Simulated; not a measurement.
# CeThO4 (P4/mmm): the equilibrium volume, part 3 of 3

At what volume is CeThO4 (P4/mmm) free of pressure?

DFT PBE, scalar-relativistic, plane waves, PAW. Earlier steps stand in the parts before.

### Step 6. The same volume again, shape and atoms relaxed

The input, input.yaml:

```yaml
crystal:
  lattice:
    - [3.920818389, 0.0, 0.0]
    - [0.0, 3.920818389, 0.0]
    - [0.0, 0.0, 5.5415559374]
  atoms:
    - { symbol: Ce, position: [0.5, 0.5, 0.5] }
    - { symbol: O, position: [0.0, 0.5, 0.7462871815] }
    - { symbol: O, position: [0.5, 0.0, 0.2537128185] }
    - { symbol: O, position: [0.0, 0.5, 0.2537128185] }
    - { symbol: O, position: [0.5, 0.0, 0.7462871815] }
    - { symbol: Th, position: [0.0, 0.0, 0.0] }
basis:
  ecutwfc: 420
  ecutrho_ratio: 4
kpoints:
  mp_grid: { grid: [6, 6, 4] }
hamiltonian:
  xc: pbe
scf:
  occupations: { method: gaussian, width: 0.05 }
output:
  forces: true
  stress: true
  eigenvalues: true
relax:
  f_tol: 0.01
  max_steps: 40
  cell: { stress_tol: 0.1, fix: [volume] }
```

Started as:

```bash
$ dft run input.yaml --threads 8 --pin off --max-ram 12288MiB --backend cpu --events-out ev --progress --plain --runs-dir out
```

Log:

```text
Warning: RAYON_NUM_THREADS=8 ignored (pool sized by the plan → 8); use --threads N
band count auto-derived: 34 (N_el = 48.0; filled up to band 24; 30 by the electrons, moments and atoms)
Engine: dft, aarch64-unknown-linux-gnu
Pseudopotentials: kind: paw
Pseudopotential: Ce, paw, valence charge 12, recommended cutoff 420 eV (normal), Ce.paw
Pseudopotential: O, paw, valence charge 6, recommended cutoff 420 eV (normal), O.paw
Pseudopotential: Th, paw, valence charge 12, recommended cutoff 420 eV (normal), Th.paw
Functional definition: PBE
  parameter kappa = 0.804
  parameter beta = 0.06672455060314922
  exchange = pbe_x(kappa = kappa, mu = beta*pi^2/3)
  correlation = pbe_c(beta = beta)
Crystal: 6 atoms, lattice volume = 85.189 Å³
Basis set: ecut = 420 eV, 1675 PW (Γ), exchange–correlation on 54×54×80 points (8 copies of the dense FFT grid, shifted against one another)
Bands: 34, of which v1, the nominal top of the filled ones, is band 24 counted from 1 (23 counted from 0)
Symmetry: 16 space group operations
Space group: P4/mmm (ITA 123), of the structure as read, at distance tolerance 4.4e-5 Å
k-points: 30 of 144
Non-local potential: Ce, projectors of the file, l = 0: 3, l = 1: 2, l = 2: 2, l = 3: 3
Non-local potential: O, projectors of the file, l = 0: 2, l = 1: 2, l = 2: 1
Non-local potential: Th, projectors of the file, l = 0: 3, l = 1: 2, l = 2: 2, l = 3: 3
PAW form: soft (Blöchl's): semilocal exchange-correlation on the pseudo side does not see the compensation charge
PAW one-centre angular grid: Ce, 590 points (default); XC on 64 Gauss nodes
PAW one-centre angular grid: O, 110 points (default); XC on 64 Gauss nodes
PAW one-centre angular grid: Th, 590 points (default); XC on 64 Gauss nodes
Initial density: superposition of atomic densities (neutral atoms: chi_scale 0, normalization atom), corrected by the library's trained network
Initial wavefunctions: pseudopotential atomic-orbital guess
Functional: x = pbe(κ = 0.804, μ = 0.2195149727645171), c = pbe(β = 0.06672455060314922)
SCF iter   1: F=—  HF=-22091.027969 eV  |F-HF|=—  |Δ(HF+E_count)|=         —  Δρ=7.40e-3  dr2=5.39e-2  ethr=1.77e-3  ⟨swp⟩=5.4  Hψ=4330  notcnv=0
preconditioner: auto → Resta (q_TF=auto, 2.480 Å⁻¹)  ε∞=6.8  [insulator: Δε(μ)=1.845 eV  Ē_g=11.057 eV  σ=0.050 eV  W_gap=1.00  n_scr=20 (ndim 8)  ℏωp=26.7 eV  f_vac=0.034  D(μ)=0.00/eV (n_scr^D=0)  ε∞_Penn≈6.8]
SCF iter   2: F=—  HF=-22091.035762 eV  |F-HF|=—  |Δ(HF+E_count)|=   7.79e-3  Δρ=1.05e-2  dr2=1.15e-1  ethr=1.12e-4  ⟨swp⟩=2.9  Hψ=2317  notcnv=0  defer=86
SCF iter   3: F=—  HF=-22091.025785 eV  |F-HF|=—  |Δ(HF+E_count)|=   9.98e-3  Δρ=1.88e-3  dr2=2.13e-3  ethr=1.12e-4  ⟨swp⟩=3.3  Hψ=1740  notcnv=0  defer=86
SCF iter   4: F=—  HF=-22091.026997 eV  |F-HF|=—  |Δ(HF+E_count)|=   1.21e-3  Δρ=8.58e-4  dr2=6.67e-4  ethr=4.43e-6  ⟨swp⟩=2.1  Hψ=1522  notcnv=0  defer=86
SCF iter   5: F=—  HF=-22091.027015 eV  |F-HF|=—  |Δ(HF+E_count)|=   1.80e-5  Δρ=2.65e-4  dr2=7.77e-5  ethr=1.39e-6  ⟨swp⟩=1.2  Hψ=999  notcnv=0  defer=86
SCF iter   6: F=—  HF=-22091.026991 eV  |F-HF|=—  |Δ(HF+E_count)|=   2.37e-5  Δρ=2.00e-4  dr2=4.26e-5  ethr=1.62e-7  ⟨swp⟩=2.5  Hψ=1575  notcnv=0  defer=86
SCF iter   7: F=—  HF=-22091.026988 eV  |F-HF|=—  |Δ(HF+E_count)|=   2.78e-6  Δρ=5.43e-5  dr2=3.31e-6  ethr=8.87e-8  ⟨swp⟩=1.0  Hψ=930  notcnv=0  defer=86
SCF iter   8: F=-22091.026988 eV  HF=-22091.026988 eV  |F-HF|=1.68e-9  |Δ(HF+E_count)|=   4.52e-8  Δρ=6.66e-6  dr2=5.91e-8  ethr=2.08e-10  ⟨swp⟩=9.8  Hψ=4848  notcnv=0
SCF 1 converged in 8 iterations: F = -22091.026988 eV  dr2 = 5.91e-8
relax step   1: F+E_penalty+E_count = -22091.02698821 eV  Δ(F+E_penalty+E_count) = +0.000e0 eV  max|allowed force component| = 5.596e-6 eV/Å  Δτ_max = 0.0000 Å  P = +0.007 GPa  Ω = 85.189 Å³  fix = [volume]  reactions: volume +0.007 GPa  (8 SCF iters, dr2 threshold 1.00e-7 eV, accepted)
Initial density: handed on by an earlier stage of this run
Initial wavefunctions: pseudopotential atomic-orbital guess (no wavefunctions were taken with the density)
iter 1 solved again at ethr=8.74e-8 eV; its pass at ethr=3.10e-3 eV (dr2=4.19e-5 eV) is discarded
SCF iter   1: F=—  HF=-22091.027039 eV  |F-HF|=—  |Δ(HF+E_count)|=         —  Δρ=7.28e-6  dr2=6.61e-8  ethr=8.74e-8  ⟨swp⟩=3.3  Hψ=7336  notcnv=0
preconditioner: auto → Resta (q_TF=auto, 2.480 Å⁻¹)  ε∞=6.9  [insulator: Δε(μ)=1.670 eV  Ē_g=10.964 eV  σ=0.050 eV  W_gap=1.00  n_scr=20 (ndim 8)  ℏωp=26.7 eV  f_vac=0.037  D(μ)=0.00/eV (n_scr^D=0)  ε∞_Penn≈6.9]
SCF iter   2: F=—  HF=-22091.026988 eV  |F-HF|=—  |Δ(HF+E_count)|=   5.11e-5  Δρ=9.84e-6  dr2=9.87e-8  ethr=1.38e-10  ⟨swp⟩=2.9  Hψ=1981  notcnv=0
SCF iter   3: F=—  HF=-22091.026988 eV  |F-HF|=—  |Δ(HF+E_count)|=   3.00e-9  Δρ=3.22e-6  dr2=1.37e-8  ethr=1.38e-10  ⟨swp⟩=2.2  Hψ=1665  notcnv=0
SCF iter   4: F=—  HF=-22091.026988 eV  |F-HF|=—  |Δ(HF+E_count)|=   1.78e-8  Δρ=1.99e-6  dr2=2.56e-9  ethr=2.86e-11  ⟨swp⟩=2.2  Hψ=1585  notcnv=0
SCF iter   5: F=—  HF=-22091.026988 eV  |F-HF|=—  |Δ(HF+E_count)|=   1.67e-9  Δρ=1.15e-6  dr2=5.55e-10  ethr=5.33e-12  ⟨swp⟩=2.0  Hψ=1455  notcnv=0
SCF iter   6: F=-22091.026988 eV  HF=-22091.026988 eV  |F-HF|=4.00e-11  |Δ(HF+E_count)|=  3.42e-10  Δρ=5.86e-7  dr2=1.26e-10  ethr=1.00e-12  ⟨swp⟩=5.7  Hψ=3676  notcnv=0
SCF 2 converged in 6 iterations: F = -22091.026988 eV  dr2 = 1.26e-10
relax step   2: F+E_penalty+E_count = -22091.02698825 eV  Δ(F+E_penalty+E_count) = -4.148e-8 eV  max|allowed force component| = 2.361e-5 eV/Å  Δτ_max = 0.0000 Å  P = +0.007 GPa  Ω = 85.189 Å³  fix = [volume]  reactions: volume +0.007 GPa  stress off target by 3.35e-3 GPa on what of the cell is left free  SCF on the basis re-selected at this cell (its energy is not comparable with the rows above)  (6 SCF iters)
basis re-selected at this cell: Δ(F+E_penalty+E_count) = -4.148e-8 eV, ΔP = +0.000 GPa vs the last step (what re-selecting the basis moved, of the pressure what is left beyond the Pulay correction that the steps carried, after the strain that the cell walked since its last selection, with what the two solves' SCF thresholds leave and, on support functions, any second-order correction that the steps lacked; it is no measure of the basis error at this ecutwfc). This SCF's stress stands 3.35e-3 GPa from its target on what of the cell is left free (relax.cell.stress_tol is 1.00e-1 GPa) and its largest allowed force component is 2.36e-5 eV/Å (relax.f_tol is 1.00e-2 eV/Å): within both
SCF converged after 6 iterations
Free energy (F): -22091.026988 eV
Harris-Foulkes:  -22091.026988 eV  (|F-HF|=4.00e-11)
Internal energy: -22091.026988 eV  (E = F + TS)
E sigma→0 (E₀):  -22091.026988 eV
Fermi energy:    12.016925 eV
--- Per-component energies (eV) ---
  E_band       = 51.282540
  E_kinetic    = 1317.610224
  E_local      = -1910.508787  (includes V_loc(G=0)·N_el)
  E_nonlocal   = 286.540141
  E_hartree    = 659.716263
  E_xc         = -918.159478
  E_vxc        = -815.630664  (∫ρ·V_xc dr)
  E_paw        = -18150.578856  (= ΣΔE_a)
  E_vpaw       = -146.170267  (= ΣTr[D̂ρ^β])
  E_aug_tail   = 0.009684  (compensation charges beyond the density's cutoff)
  E_ewald      = -3375.656180
  E_smearing   = -0.000000  (= −TS)
  E_closure    = -0.000000  (closes the sum)
  Σ components = -22091.026988   (vs F -22091.026988, Δ=0.00e0)
--- Forces (eV/Å), atoms counted from 1 ---
  atom   1  Ce     0.00000000    -0.00000000     0.00000000
  atom   2  O      0.00000000     0.00000000    -0.00002361
  atom   3  O      0.00000000     0.00000000     0.00002361
  atom   4  O      0.00000000     0.00000000     0.00002361
  atom   5  O      0.00000000     0.00000000    -0.00002361
  atom   6  Th    -0.00000000     0.00000000     0.00000000
  max |Σ_I F_I| component: 1.04e-28 eV/Å
--- Stress (GPa, compression-positive) ---
        0.005098       0.000000       0.000000
        0.000000       0.005098       0.000000
        0.000000       0.000000       0.010126
  P = ⅓ Tr σ = 0.0068 GPa (0.068 kbar)
--- Band table (eV; the first three rows and the last of 30) ---
  k-point 0: bands = ["-25.1469", "-21.4078", "-7.4666", "-5.3181", "-4.9987", "-4.3503", "-4.1260", "-4.1260", "-3.4162", "-3.1041", "-3.1041", "-0.3028", "7.1289", "7.3332", "7.3389", "7.3389", "9.9366", "9.9366", "10.2401", "10.2401", "10.4320", "10.4424", "10.4424", "10.4449", "12.9618", "13.1642", "13.1642", "13.3467", "13.3467", "13.3537", "13.6135", "16.4183", "16.7953", "17.0711"]
  k-point 1: bands = ["-25.1462", "-21.4096", "-7.2629", "-5.8685", "-4.9127", "-4.4548", "-4.0891", "-4.0891", "-3.1539", "-3.1539", "-2.8065", "-0.6090", "7.5323", "7.5811", "7.5811", "7.7287", "9.1563", "9.1563", "9.8280", "9.9014", "10.5422", "10.5422", "10.7193", "10.7193", "12.9609", "13.1421", "13.1421", "13.2666", "13.3932", "13.3932", "13.5181", "16.5482", "16.7038", "17.1577"]
  k-point 2: bands = ["-25.1455", "-21.4114", "-6.7276", "-6.6428", "-4.7099", "-4.6759", "-4.0480", "-4.0480", "-3.2077", "-3.2077", "-2.1202", "-1.0978", "8.1685", "8.1685", "8.3234", "8.3234", "8.5391", "8.6247", "8.7077", "8.7873", "10.7028", "10.7028", "10.8388", "10.8388", "12.9599", "13.1212", "13.1212", "13.2085", "13.4454", "13.4454", "13.4470", "16.4326", "17.0959", "17.0959"]
  k-point 29: bands = ["-25.0643", "-21.3068", "-6.7272", "-6.7272", "-6.6504", "-6.6504", "-4.3289", "-3.5387", "-2.1250", "-2.1250", "-1.3041", "-1.3041", "7.9796", "8.1165", "8.6556", "9.1636", "9.8548", "9.8548", "10.2183", "10.2183", "10.3086", "10.3137", "10.3421", "10.3743", "12.8515", "12.9765", "12.9765", "13.2065", "13.2065", "13.2179", "13.9255", "15.8401", "16.7899", "16.7899"]
--- Relaxed structure (1 steps of the walk, 1 accepted, 1 SCFs on fresh bases) ---
  F+E_penalty+E_count = -22091.02698825 eV   max|allowed force component| = 2.361e-5 eV/Å   (the final SCF, on the basis selected at the relaxed cell)
  cell:  # Å, volume = 85.1893 Å³
    - [3.920818389, 0.0, 0.0]
    - [0.0, 3.920818389, 0.0]
    - [0.0, 0.0, 5.5415559374]
  atoms:
    - { symbol: Ce, position: [0.49999999999999994, 0.49999999999999994, 0.49999999999999994] }
    - { symbol: O, position: [0.0, 0.49999999999999994, 0.7462871815] }
    - { symbol: O, position: [0.49999999999999994, 0.0, 0.2537128185] }
    - { symbol: O, position: [0.0, 0.49999999999999994, 0.2537128185] }
    - { symbol: O, position: [0.49999999999999994, 0.0, 0.7462871815] }
    - { symbol: Th, position: [0.0, 0.0, 0.0] }
```

Wall time 1.9 s (8 threads of Arm Neoverse V2, shared host); peak memory 0.55 GiB.

Step by step:

```tsv
step	energy from step 1 (meV/atom)	largest force component (eV/Å)	pressure (GPa)	volume (Å³/atom)
1	0.0	0.000	0.01	14.198
2	0.0	0.000	0.01	14.198
```

Step 1 is the start. Step 2 repeats the geometry before it on a plane-wave basis chosen anew for the final cell, which leaves the energy as it was.

Read off: volume 14.198 Å³/atom, pressure 0.01 GPa, mesh gap 1.67 eV.

### Step 7. Pressure against volume so far

```tsv
step	level	mesh	relaxed	volume (Å³/atom)	pressure (GPa)
2	PBE	6×6×4	nothing	15.244	-10.99
3	PBE	6×6×4	shape, atoms	15.244	-10.87
4	PBE	6×6×4	shape, atoms	14.481	-3.38
5	PBE	6×6×4	shape, atoms	14.198	0.01
6	PBE	6×6×4	shape, atoms	14.198	0.01
```

The cell before and after:

| cell as typed | before | after | change |
| --- | --- | --- | --- |
| a (Å) | 4.015 | 3.921 | -2.3 % |
| b (Å) | 4.015 | 3.921 | -2.3 % |
| c (Å) | 5.675 | 5.542 | -2.4 % |
| volume (Å³/atom) | 15.244 | 14.198 | -6.9 % |
| shortest distance (Å) | 2.444 | 2.389 | -2.3 % |
| space group | P4/mmm | P4/mmm | same |

### Step 8. Summary of results

What follows sums up all 3 parts. Changes of volume or cell count from the first structure of part 1.

| quantity | value |
| --- | --- |
| volume | 14.198 Å³/atom |
| pressure | 0.01 GPa |
| conventional cell | a = 3.921 Å, b = 3.921 Å, c = 5.542 Å, α = 90.00°, β = 90.00°, γ = 90.00° |
| gap on the mesh | 1.67 eV |

**Reading.** Over the 5 runs shown the cell moved from 15.24 to 14.20 Å³/atom, a change of -6.9 %, where the pressure is zero within 0.01 GPa. Spin–orbit coupling is left out, though the cell holds Th; in elements this heavy it can shift levels and gaps by tenths of an eV. No U acts on the 4f shell, so its levels can lie too near the Fermi level.

The gaps are Kohn-Sham values of a semilocal functional, not quasiparticle or optical gaps. Such gaps usually fall short of the measured ones.
